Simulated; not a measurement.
# CH₄Cl₂Ge: one molecule under many settings

Aim: run CH₄Cl₂Ge under a spread of inputs, and see what each costs and gives.

Method: the settings change from run to run; program: unnamed code, Gaussian basis.

## (1) The geometry

An earlier PBE0-D4 in a triple-zeta def2 set relaxation fixed the geometry.

8 atoms, charge 0, spin multiplicity 1.

Atoms are counted from 1 here; the program's logs count them from 0.

Bond lengths: C1–Ge2 1.931 Å, C1–H5 1.090 Å, C1–H6 1.090 Å, C1–H7 1.090 Å, Ge2–Cl3 2.149 Å, Ge2–Cl4 2.149 Å, Ge2–H8 1.532 Å. Angles: Ge2–C1–H5 109.6°, Ge2–C1–H6 109.6°, Ge2–C1–H7 109.1°, H5–C1–H6 109.7°, H5–C1–H7 109.4°, H6–C1–H7 109.4°, C1–Ge2–Cl3 108.8°, C1–Ge2–Cl4 108.8°, C1–Ge2–H8 117.0°, Cl3–Ge2–Cl4 107.4°, Cl3–Ge2–H8 107.2°, Cl4–Ge2–H8 107.2°.

## (2) BHLYP/aug-cc-pVTZ

This run has multiplicity 3, restricted open-shell orbitals, D4 dispersion, high accuracy.

in.yaml

```yaml
crystal:
  periodic: [false, false, false]
  atoms:
    - {symbol: C, position_ang: [-0.188021, 1.060847, -0.135453]}
    - {symbol: Ge, position_ang: [0.041680, -0.824428, 0.211908]}
    - {symbol: Cl, position_ang: [2.077168, -1.177836, 0.802928]}
    - {symbol: Cl, position_ang: [-0.295536, -1.911201, -1.610916]}
    - {symbol: H, position_ang: [-1.208923, 1.249773, -0.469003]}
    - {symbol: H, position_ang: [0.011654, 1.627801, 0.774414]}
    - {symbol: H, position_ang: [0.510227, 1.366923, -0.913991]}
    - {symbol: H, position_ang: [-0.856252, -1.449078, 1.284313]}
basis:
  gaussian: {orbitals: aug-cc-pVTZ}
magnetization: {spin_polarized: false, initial_magnetization: 2}
hamiltonian: {xc: {name: BHLYP}, dispersion: d4}
accuracy: high
output: {forces: true}
```

On the command line:

```bash
$ dft run in.yaml --threads 4 --pin off --events-out ev --progress --plain --max-ram 10444MiB
```

The program printed, cut to the lines that bear on the results:

```text
Functional definition: BHLYP
  name "BHLYP"
  cite "Becke, J. Chem. Phys. 98, 1372 (1993) doi:10.1063/1.464304"
  cite "Becke, Phys. Rev. A 38, 3098 (1988) doi:10.1103/PhysRevA.38.3098"
  cite "Lee, Yang & Parr, Phys. Rev. B 37, 785 (1988) doi:10.1103/PhysRevB.37.785"
[...]
4419 factors; integrals over basis functions are off by at most 4.8e-9 eV
[...]
mean field -82662.97723732 eV, -3037.8083824931 hartree, gradient 1.8e-8 eV, S^2 2.000000; 7 other end points of the search recorded, 0 dependent functions left out
[...]
reference -82662.97726603 eV, -3037.8083835482 hartree; 39, 37 occupied and 258, 260 virtual orbitals, 4419 factors
Total energy: -82663.25605119 eV, -3037.8186287140 hartree
Atom 0 at    -0.188021     1.060847    -0.135453 Å, force    -0.649581     1.742450    -0.077826 eV/Å
Atom 1 at     0.041680    -0.824428     0.211908 Å, force    -3.337607    -0.299144    -1.279058 eV/Å
Atom 2 at     2.077168    -1.177836     0.802928 Å, force     5.811229    -0.632140     2.014747 eV/Å
Atom 3 at    -0.295536    -1.911201    -1.610916 Å, force    -0.822331    -0.505152    -1.362372 eV/Å
Atom 4 at    -1.208923     1.249773    -0.469003 Å, force     0.276509    -0.023159     0.087301 eV/Å
Atom 5 at     0.011654     1.627801     0.774414 Å, force    -0.082918    -0.187109    -0.242407 eV/Å
Atom 6 at     0.510227     1.366923    -0.913991 Å, force    -0.178143    -0.273284     0.241128 eV/Å
Atom 7 at    -0.856252    -1.449078     1.284313 Å, force    -1.017157     0.177538     0.618486 eV/Å
Dipole moment:     0.108255     0.529966     0.349791 e Å
```

Run time: 76 s. Hardware: 4 threads of AMD EPYC 9R45, shared host; peak memory 3.4 GiB.

Largest force 6.183 eV/Å, dipole 3.09 D.

## (3) B97M-V/def2-SVP

Options: a grid of angular degree 11, a point charge of 1.00 e beside it.

Edit in.yaml of step 2 so:

```diff
@@ -12,6 +12,4 @@
 basis:
-  gaussian: {orbitals: aug-cc-pVTZ}
-magnetization: {spin_polarized: false, initial_magnetization: 2}
-hamiltonian: {xc: {name: BHLYP}, dispersion: d4}
-accuracy: high
+  gaussian: {orbitals: def2-SVP, final_grid: {core_spheres: 5, valence_spheres: 4, degree: 11}, point_charges: [{charge: 1.00, position_ang: [4.997, -0.585, -0.829]}]}
+hamiltonian: {xc: {name: B97M-V}}
 output: {forces: true}
```

Same command.

The program printed, cut to the lines that bear on the results:

```text
Functional definition: B97M-V
  name "B97M-V"
  cite "Mardirossian & Head-Gordon, J. Chem. Phys. 142, 074111 (2015) doi:10.1063/1.4907719"
  cite "Becke, J. Chem. Phys. 107, 8554 (1997) doi:10.1063/1.475007"
  cite "Vydrov & Van Voorhis, J. Chem. Phys. 133, 244103 (2010) doi:10.1063/1.3521275"
  # Of w^i u^j: cxij and so on, Table III.
[...]
  gx(w, u) = cx00 + cx01*u + cx02*u^2 + (cx10 + cx11*u)*w
  gss(w, u) = css00 + css02*u^2 + css10*w + (css32*w^3 + css42*w^4)*u^2
  gos(w, u) = cos00 + cos01*u + cos03*u^3 + cos10*w + cos32*w^3*u^2
[...]
      + integral(e_c_pw_mod_opposite_spin*gos(b97_w_opposite, b97_u_opposite)) + vv10(b, c)
1131 factors; their error is unknown
[...]
mean field -82636.16752372 eV, -3036.8231436907 hartree, gradient 4.9e-5 eV, S^2 0.000000; 0 other end points of the search recorded, 0 dependent functions left out
[...]
reference -82636.16754030 eV, -3036.8231443001 hartree; 38, 38 occupied and 64, 64 virtual orbitals, 1131 factors
Total energy: -82636.16754030 eV, -3036.8231443001 hartree
Atom 0 at    -0.188021     1.060847    -0.135453 Å, force     0.229869    -0.509679     0.178016 eV/Å
Atom 1 at     0.041680    -0.824428     0.211908 Å, force    -1.392481     0.296512    -0.082208 eV/Å
Atom 2 at     2.077168    -1.177836     0.802928 Å, force     1.066409    -0.027652     0.116874 eV/Å
Atom 3 at    -0.295536    -1.911201    -1.610916 Å, force     0.104809    -0.020202    -0.110818 eV/Å
Atom 4 at    -1.208923     1.249773    -0.469003 Å, force    -0.092845    -0.070547    -0.117472 eV/Å
Atom 5 at     0.011654     1.627801     0.774414 Å, force     0.084438     0.068894     0.108446 eV/Å
Atom 6 at     0.510227     1.366923    -0.913991 Å, force     0.040240     0.322134    -0.199485 eV/Å
Atom 7 at    -0.856252    -1.449078     1.284313 Å, force     0.172875     0.021161    -0.003278 eV/Å
Dipole moment:    -0.650846     0.454876     0.172242 e Å
```

Wall time 0.85 s (4 threads of AMD EPYC 9R45, shared host).

Largest force 1.426 eV/Å, dipole 3.90 D.

## (4) r2SCANh/6-31G

Set apart from the defaults: charge +1, multiplicity 2, atoms shaken by 0.08 Å, density fitting with cc-pVTZ-jkfit, D4 dispersion.

in.yaml

```yaml
crystal:
  periodic: [false, false, false]
  atoms:
    - {symbol: C, position_ang: [-0.110139, 1.025281, -0.135096]}
    - {symbol: Ge, position_ang: [0.041957, -0.806586, 0.216892]}
    - {symbol: Cl, position_ang: [2.109716, -1.199927, 0.923794]}
    - {symbol: Cl, position_ang: [-0.285874, -1.921397, -1.499702]}
    - {symbol: H, position_ang: [-1.270744, 1.252771, -0.353641]}
    - {symbol: H, position_ang: [0.175858, 1.536873, 0.721318]}
    - {symbol: H, position_ang: [0.595168, 1.465935, -0.898681]}
    - {symbol: H, position_ang: [-0.804835, -1.348776, 1.247414]}
basis:
  gaussian: {orbitals: 6-31G, fitting: {mean_field: cc-pVTZ-jkfit}}
total_charge: 1
magnetization: {spin_polarized: true, initial_magnetization: 1}
hamiltonian: {xc: {name: r2SCANh}, dispersion: d4}
output: {forces: true}
```

Same command.

The program printed, cut to the lines that bear on the results:

```text
Functional definition: r2SCANh
  name "r2SCANh"
  cite "Bursch, Neugebauer, Ehlert & Grimme, J. Chem. Phys. 156, 134105 (2022) doi:10.1063/5.0086040"
  cite "Furness, Kaplan, Ning, Perdew & Sun, J. Phys. Chem. Lett. 11, 8208 (2020) doi:10.1021/acs.jpclett.0c02405"
  cite "Furness, Kaplan, Ning, Perdew & Sun, J. Phys. Chem. Lett. 11, 9248 (2020) doi:10.1021/acs.jpclett.0c03077"
  parent r2scan
[...]
648 factors; integrals over basis functions are off by at most 2.6e-2 eV
[...]
mean field -82642.13835459 eV, -3037.0425676779 hartree, gradient 6.9e-6 eV, S^2 0.753119; 7 other end points of the search recorded, 0 dependent functions left out
[...]
reference -82642.13836514 eV, -3037.0425680655 hartree; 38, 37 occupied and 34, 35 virtual orbitals, 648 factors
Total energy: -82642.18385631 eV, -3037.0442398353 hartree
Atom 0 at    -0.110139     1.025281    -0.135096 Å, force    -1.998004     2.097548    -2.696594 eV/Å
Atom 1 at     0.041957    -0.806586     0.216892 Å, force     0.975256     0.554043     0.694646 eV/Å
Atom 2 at     2.109716    -1.199927     0.923794 Å, force     0.581463    -0.005121     0.232376 eV/Å
Atom 3 at    -0.285874    -1.921397    -1.499702 Å, force    -0.447733    -1.465322    -2.346226 eV/Å
Atom 4 at    -1.270744     1.252771    -0.353641 Å, force     2.696902    -0.564247     0.227803 eV/Å
Atom 5 at     0.175858     1.536873     0.721318 Å, force     0.281522     1.008401     2.264206 eV/Å
Atom 6 at     0.595168     1.465935    -0.898681 Å, force    -1.032077    -0.964960     0.185031 eV/Å
Atom 7 at    -0.804835    -1.348776     1.247414 Å, force    -1.057328    -0.660342     1.438757 eV/Å
Dipole moment:    -0.369710     0.612990     0.251413 e Å
```

Run time: 3 s. Hardware: 4 threads of AMD EPYC 9R45, shared host.

Largest force 3.958 eV/Å, ⟨S²⟩ 0.753.

## (5) revPBE/def2-TZVPP

in.yaml

```yaml
crystal:
  periodic: [false, false, false]
  atoms:
    - {symbol: C, position_ang: [-0.188021, 1.060847, -0.135453]}
    - {symbol: Ge, position_ang: [0.041680, -0.824428, 0.211908]}
    - {symbol: Cl, position_ang: [2.077168, -1.177836, 0.802928]}
    - {symbol: Cl, position_ang: [-0.295536, -1.911201, -1.610916]}
    - {symbol: H, position_ang: [-1.208923, 1.249773, -0.469003]}
    - {symbol: H, position_ang: [0.011654, 1.627801, 0.774414]}
    - {symbol: H, position_ang: [0.510227, 1.366923, -0.913991]}
    - {symbol: H, position_ang: [-0.856252, -1.449078, 1.284313]}
basis:
  gaussian: {orbitals: def2-TZVPP}
hamiltonian: {xc: {name: revPBE}}
output: {forces: true}
```

Same command.

The program printed, cut to the lines that bear on the results:

```text
Functional definition: revPBE
  name "revPBE"
  cite "Zhang & Yang, Phys. Rev. Lett. 80, 890 (1998) doi:10.1103/PhysRevLett.80.890"
  cite "Perdew, Burke & Ernzerhof, Phys. Rev. Lett. 77, 3865 (1996) doi:10.1103/PhysRevLett.77.3865"
[...]
1362 factors; their error is unknown
[...]
mean field -82660.42330687 eV, -3037.7145272803 hartree, gradient 2.9e-5 eV, S^2 0.000000; 0 other end points of the search recorded, 0 dependent functions left out
[...]
reference -82660.42335802 eV, -3037.7145291600 hartree; 38, 38 occupied and 181, 181 virtual orbitals, 1362 factors
Total energy: -82660.42335802 eV, -3037.7145291600 hartree
Atom 0 at    -0.188021     1.060847    -0.135453 Å, force    -0.041699     0.226758    -0.028402 eV/Å
Atom 1 at     0.041680    -0.824428     0.211908 Å, force    -0.157109    -0.027052     0.162341 eV/Å
Atom 2 at     2.077168    -1.177836     0.802928 Å, force     0.507059    -0.093435     0.179134 eV/Å
Atom 3 at    -0.295536    -1.911201    -1.610916 Å, force    -0.112774    -0.285256    -0.451486 eV/Å
Atom 4 at    -1.208923     1.249773    -0.469003 Å, force    -0.222975     0.056243    -0.071449 eV/Å
Atom 5 at     0.011654     1.627801     0.774414 Å, force     0.038239     0.137068     0.194576 eV/Å
Atom 6 at     0.510227     1.366923    -0.913991 Å, force     0.141941     0.080578    -0.163677 eV/Å
Atom 7 at    -0.856252    -1.449078     1.284313 Å, force    -0.152682    -0.094904     0.178964 eV/Å
Dipole moment:    -0.296369     0.425525     0.162065 e Å
```

Wall time 0.9 s (4 threads of AMD EPYC 9R45, shared host).

Largest force 0.546 eV/Å, dipole 2.61 D.

## (6) CAM-B3LYP/aug-pcseg-2

Edit in.yaml of step 5 so:

```diff
@@ -12,4 +12,4 @@
 basis:
-  gaussian: {orbitals: def2-TZVPP}
-hamiltonian: {xc: {name: revPBE}}
+  gaussian: {orbitals: aug-pcseg-2}
+hamiltonian: {xc: {name: CAM-B3LYP}}
 output: {forces: true}
```

The command is unchanged.

The program printed, cut to the lines that bear on the results:

```text
Functional definition: CAM-B3LYP
  name "CAM-B3LYP"
  cite "Yanai, Tew & Handy, Chem. Phys. Lett. 393, 51 (2004) doi:10.1016/j.cplett.2004.06.011"
  cite "Iikura, Tsuneda, Yanai & Hirao, J. Chem. Phys. 115, 3540 (2001) doi:10.1063/1.1383587"
  cite "Becke, Phys. Rev. A 38, 3098 (1988) doi:10.1103/PhysRevA.38.3098"
  cite "Lee, Yang & Parr, Phys. Rev. B 37, 785 (1988) doi:10.1103/PhysRevB.37.785"
  cite "Vosko, Wilk & Nusair, Can. J. Phys. 58, 1200 (1980) doi:10.1139/p80-159"
[...]
  # Exact exchange under (alpha + beta erf(omega r))/r, Becke's under what is left of 1/r.
[...]
1579 factors; their error is unknown
591 factors; integrals over basis functions are off by at most 4.0e-5 eV
[...]
mean field -82674.96313576 eV, -3038.2488561363 hartree, gradient 4.4e-5 eV, S^2 0.000000; 0 other end points of the search recorded, 0 dependent functions left out
[...]
reference -82674.96328898 eV, -3038.2488617673 hartree; 38, 38 occupied and 259, 259 virtual orbitals, 1579 factors
Total energy: -82674.96328898 eV, -3038.2488617673 hartree
Atom 0 at    -0.188021     1.060847    -0.135453 Å, force    -0.006093     0.049177    -0.009486 eV/Å
Atom 1 at     0.041680    -0.824428     0.211908 Å, force    -0.161361     0.051245     0.142653 eV/Å
Atom 2 at     2.077168    -1.177836     0.802928 Å, force     0.097077    -0.025728     0.031298 eV/Å
Atom 3 at    -0.295536    -1.911201    -1.610916 Å, force    -0.016352    -0.061035    -0.084146 eV/Å
Atom 4 at    -1.208923     1.249773    -0.469003 Å, force     0.100076    -0.007683     0.032625 eV/Å
Atom 5 at     0.011654     1.627801     0.774414 Å, force    -0.022338    -0.045685    -0.092178 eV/Å
Atom 6 at     0.510227     1.366923    -0.913991 Å, force    -0.073728    -0.015148     0.077158 eV/Å
Atom 7 at    -0.856252    -1.449078     1.284313 Å, force     0.082719     0.054856    -0.097925 eV/Å
Dipole moment:    -0.324859     0.437770     0.186352 e Å
```

Wall time 4.1 s (4 threads of AMD EPYC 9R45, shared host); peak memory 1.5 GiB.

Largest force 0.221 eV/Å, dipole 2.77 D.

(Part 1 of 2 ends here.)
